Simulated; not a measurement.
# Sc2BC2: lattice vibrations and screening, part 3 of 3

Aim: for Sc2BC2, find the equilibrium cell, compute its response, tighten the relaxation for response calculations, compute the phonons at Γ and, if it has a gap, its response to an electric field and read the electric field gradients at the nuclei.

DFT PBEsol, scalar-relativistic, plane waves, PAW. Earlier steps stand in the parts before.

## 6. Electric field gradients at the nuclei

input.yaml reads:

```yaml
crystal:
  lattice:
    - [-1.6490739767, 1.6490739767, 5.3021143151]
    - [1.6490739767, -1.6490739767, 5.3021143151]
    - [1.6490739767, 1.6490739767, -5.3021143151]
  atoms:
    - { symbol: Sc, position: [0.3486433324, 0.3486433324, 0.0] }
    - { symbol: Sc, position: [0.6513566676, 0.6513566676, 0.0] }
    - { symbol: B, position: [0.0, 0.0, 0.0] }
    - { symbol: C, position: [0.1397746786, 0.1397746786, 0.0] }
    - { symbol: C, position: [0.8602253214, 0.8602253214, 0.0] }
basis:
  ecutwfc: 420
kpoints:
  mp_grid: { grid: [16, 16, 16] }
hamiltonian:
  xc: pbesol
scf:
  occupations: { method: fermi_dirac, width: 0.15 }
output:
  forces: true
  stress: true
  eigenvalues: true
  efg: {}
checkpoint:
  read: start.run
  write: ck
  compress: false
  write_wavefunctions: false
  write_every: 100000
```

Command:

```sh
$ dft run input.yaml --threads 1 --pin off --max-ram 3072MiB --backend cpu --events-out ev --progress --plain --runs-dir out
```

Log:

```text
Warning: RAYON_NUM_THREADS=1 ignored (pool sized by the plan → 1); use --threads N
basis.fft_grid_basis auto: the FFT boxes are laid along the combinations [[1, 0, 1], [0, 1, 1], [0, 0, 1]] of the cell's own vectors, 3.298, 3.298 and 5.792 Å long. The dense box has 24×24×40 points. Along the cell's own vectors, as sized, it would have 40×40×40, 2.78 times as many. Of the 16 symmetry operations that the crystal satisfies within crystal.symmetry.tolerance (time reversal apart; of a slab, those that keep its plane) the dense box along the cell's own vectors carries 16, and the one as laid loses 12 of those. basis.fft_grid_basis: typed keeps the cell's own vectors: state it where this run's energies or levels are differenced outside the engine with another run's, or held beside a run that keeps those vectors.
band count auto-derived: 23 (N_el = 33.0; filled up to band 17; 22 by the electrons, moments and atoms)
Engine: dft, aarch64-unknown-linux-gnu
Pseudopotentials: kind: paw
Pseudopotential: Sc, paw, valence charge 11, recommended cutoff 420 eV (normal), Sc.paw
Pseudopotential: B, paw, valence charge 3, recommended cutoff 420 eV (normal), B.paw
Pseudopotential: C, paw, valence charge 4, recommended cutoff 420 eV (normal), C.paw
Functional definition: PBEsol
  exchange = pbesol_x
  correlation = pbesol_c
Crystal: 5 atoms, lattice volume = 57.675 Å³
Basis set: ecut = 420 eV, 1165 PW (Γ), FFT grids on a1+a3, a2+a3, a3, exchange–correlation on 48×48×80 points (8 copies of the dense FFT grid, shifted against one another)
Bands: 23, of which v1, the nominal top of the filled ones, is band 17 counted from 1 (16 counted from 0)
Symmetry: 16 space group operations
Space group: I4/mmm (ITA 139), of the structure as read, at distance tolerance 3.9e-5 Å
k-points: 349 of 4096
Non-local potential: Sc, projectors of the file, l = 0: 3, l = 1: 2, l = 2: 3, l = 3: 1
Non-local potential: B, projectors of the file, l = 0: 2, l = 1: 2, l = 2: 1
Non-local potential: C, projectors of the file, l = 0: 2, l = 1: 2, l = 2: 1
PAW form: soft (Blöchl's): semilocal exchange-correlation on the pseudo side does not see the compensation charge
PAW frozen core: Sc, regenerated for the run's functional, and the local potential with it (the file was generated under x = pbe(κ = 0.804, μ = 0.2195149727645171), c = pbe(β = 0.06672455060314922))
PAW frozen core: B, regenerated for the run's functional, and the local potential with it (the file was generated under x = pbe(κ = 0.804, μ = 0.2195149727645171), c = pbe(β = 0.06672455060314922))
PAW frozen core: C, regenerated for the run's functional, and the local potential with it (the file was generated under x = pbe(κ = 0.804, μ = 0.2195149727645171), c = pbe(β = 0.06672455060314922))
PAW one-centre angular grid: Sc, 590 points (default); XC on 64 Gauss nodes
PAW one-centre angular grid: B, 110 points (default); XC on 64 Gauss nodes
PAW one-centre angular grid: C, 110 points (default); XC on 64 Gauss nodes
Initial density: read from a saved state, or passed on in memory by an earlier SCF of this step, an earlier step, the calling program or the single point that the run made first
Initial wavefunctions: pseudopotential atomic-orbital guess
Functional: x = pbesol(κ = 0.804, μ = 0.12345679012345678), c = pbesol(β = 0.046)
iter 1 solved again at ethr=4.21e-8 eV; its pass at ethr=3.10e-3 eV (dr2=1.39e-5 eV) is discarded
SCF iter   1: F=—  HF=-4871.935424 eV  |F-HF|=—  |Δ(HF+E_count)|=         —  Δρ=3.65e-7  dr2=5.54e-11  ethr=4.21e-8  ⟨swp⟩=3.5  Hψ=51893  notcnv=0
eigensolver tolerance schedule: the retry pair's looser diagonalisation over-reported the residual by 250641.33 of it (diagonalisation noise at an unbounded share of the residual, at the tolerance the schedule requests for it); recorded, not acted on — ethr = c·dr2/N_el stays at c = 1.0e-1
preconditioner: auto → Kerker (q_TF=auto, 2.486 Å⁻¹)  [metal: Δε(μ)=0.002 eV  Ē_g=8.031 eV  σ=0.150 eV  W_gap=0.00  n_scr=12 (ndim 8)  ℏωp=20.2 eV  f_vac=0.000  D(μ)=1.76/eV (n_scr^D=10)]
SCF iter   2: F=-4871.935424 eV  HF=-4871.935424 eV  |F-HF|=1.36e-11  |Δ(HF+E_count)|=   1.09e-8  Δρ=1.82e-7  dr2=1.81e-11  ethr=1.00e-12  ⟨swp⟩=5.8  Hψ=27858  notcnv=0
SCF 1 converged in 2 iterations: F = -4871.935424 eV  dr2 = 1.81e-11
SCF converged after 2 iterations
Free energy (F): -4871.935424 eV
Harris-Foulkes:  -4871.935424 eV  (|F-HF|=1.36e-11)
Internal energy: -4871.807878 eV  (E = F + TS)
E sigma→0 (E₀):  -4871.871651 eV
Entropy (-TS):   -0.127545 eV (-25.509 meV/atom)
Fermi energy:    11.429782 eV
--- Per-component energies (eV) ---
  E_band       = -228.611521
  E_kinetic    = 753.198844
  E_local      = -1690.804157  (includes V_loc(G=0)·N_el)
  E_nonlocal   = 230.536738
  E_hartree    = 571.579110
  E_xc         = -337.605979
  E_vxc        = -418.598763  (∫ρ·V_xc dr)
  E_paw        = -2128.843670  (= ΣΔE_a)
  E_vpaw       = -246.102401  (= ΣTr[D̂ρ^β])
  E_aug_tail   = 0.000032  (compensation charges beyond the density's cutoff)
  E_ewald      = -2270.183758
  E_core_change = 0.314962  (= ΣΔE_core)
  E_smearing   = -0.127545  (= −TS)
  E_closure    = 0.000000  (closes the sum)
  Σ components = -4871.935424   (vs F -4871.935424, Δ=0.00e0)
--- Forces (eV/Å), atoms counted from 1 ---
  atom   1  Sc    -0.00000000     0.00000000     0.00001272
  atom   2  Sc    -0.00000000     0.00000000    -0.00001272
  atom   3  B     -0.00000000     0.00000000    -0.00000000
  atom   4  C      0.00000000     0.00000000     0.00000654
  atom   5  C      0.00000000     0.00000000    -0.00000654
  max |Σ_I F_I| component: 1.21e-17 eV/Å
--- Stress (GPa, compression-positive) ---
        0.000059      -0.000000       0.000000
       -0.000000       0.000059      -0.000000
        0.000000       0.000000      -0.000119
  P = ⅓ Tr σ = -0.0000 GPa (-0.000 kbar)
--- PAW observables at the nuclei: V_zz in 10²¹ V/m², potentials from the cell's mean, atoms counted from 1 ---
  atom   1  Sc V_zz =    +3.879102   η = 0.0000   by run symmetry: allowed
            electrostatic potential = -2371.457738 V   contact ρ = none
  atom   2  Sc V_zz =    +3.879102   η = 0.0000   by run symmetry: allowed
            electrostatic potential = -2371.457738 V   contact ρ = none
  atom   3  B  V_zz =    -2.638007   η = 0.0000   by run symmetry: allowed
            electrostatic potential = -327.888272 V   contact ρ = none
  atom   4  C  V_zz =    -0.895275   η = 0.0000   by run symmetry: allowed
            electrostatic potential = -418.758243 V   contact ρ = none
  atom   5  C  V_zz =    -0.895275   η = 0.0000   by run symmetry: allowed
            electrostatic potential = -418.758243 V   contact ρ = none
--- Band table (eV; the first three rows and the last of 349) ---
  k-point 0: bands = ["-37.0264", "-36.9383", "-16.0700", "-15.6924", "-15.6924", "-15.6630", "-15.5684", "-15.5684", "-1.5231", "0.3043", "5.6473", "8.4261", "9.4872", "9.4872", "11.3827", "11.4193", "11.4193", "11.8171", "12.4396", "14.2996", "14.2996", "14.4336", "15.3342"]
  k-point 1: bands = ["-37.0234", "-36.9381", "-16.0658", "-15.7265", "-15.7017", "-15.6347", "-15.5822", "-15.5749", "-1.4459", "0.3617", "5.6725", "8.4164", "9.1884", "9.2595", "10.6800", "11.0083", "11.8670", "12.2467", "12.7488", "14.2240", "14.4051", "14.4726", "15.6541"]
  k-point 2: bands = ["-37.0148", "-36.9376", "-16.0543", "-15.7697", "-15.7279", "-15.6202", "-15.6072", "-15.5933", "-1.2322", "0.5136", "5.7540", "8.3971", "8.5249", "8.7751", "10.1044", "10.1774", "11.8557", "13.1687", "13.4393", "14.0212", "14.7207", "14.7364", "15.3545"]
  k-point 348: bands = ["-37.0125", "-36.9524", "-15.9296", "-15.8107", "-15.7067", "-15.7067", "-15.5538", "-15.5538", "-1.0934", "-0.2108", "6.2439", "7.0841", "9.6465", "9.6465", "11.0357", "11.7970", "11.7970", "12.7682", "12.7682", "13.0034", "14.3630", "14.5378", "15.0497"]
```

Run time: 15 s. Hardware: 1 thread of Arm Neoverse V2, shared host; peak memory 0.64 GiB.

One row a distinct site:

```tsv
atom	V_zz (10²¹ V/m²)	η
Sc1	3.88	0.00
B3	-2.64	0.00
C4	-0.895	0.00
```

## 7. Summary of results

The summary covers parts 1 to 3. Changes of volume or cell count from the first structure of part 1.

```
                                                               quantity                                                                       value
                                            relaxed cell (conventional)  a = 3.298 Å, b = 3.298 Å, c = 10.604 Å, α = 90.00°, β = 90.00°, γ = 90.00°
                                                   space group (0.01 Å)                                                            I4/mmm (No. 139)
                                                                 volume                                                               11.54 Å³/atom
formation energy (elements from runs with the same settings, not shown)                                                               -0.62 eV/atom
                                                  largest V_zz, in size                                                       3.88 ×10²¹ V/m² at Sc
```

In words: Relaxation lowered the volume by 2.3 %. The start is a reported cell, which holds thermal expansion that this zero-temperature run lacks. 1 run did not end normally (timeout), so the aim is met only in part. The largest field gradient is at Sc1 (3.88 ×10²¹ V/m²); where the nucleus has a quadrupole moment, the product sets the coupling seen in NMR or NQR. η is zero at all sites: each lies on an axis of threefold or higher symmetry, or has no gradient. For a metal these values are sensitive to the k mesh.
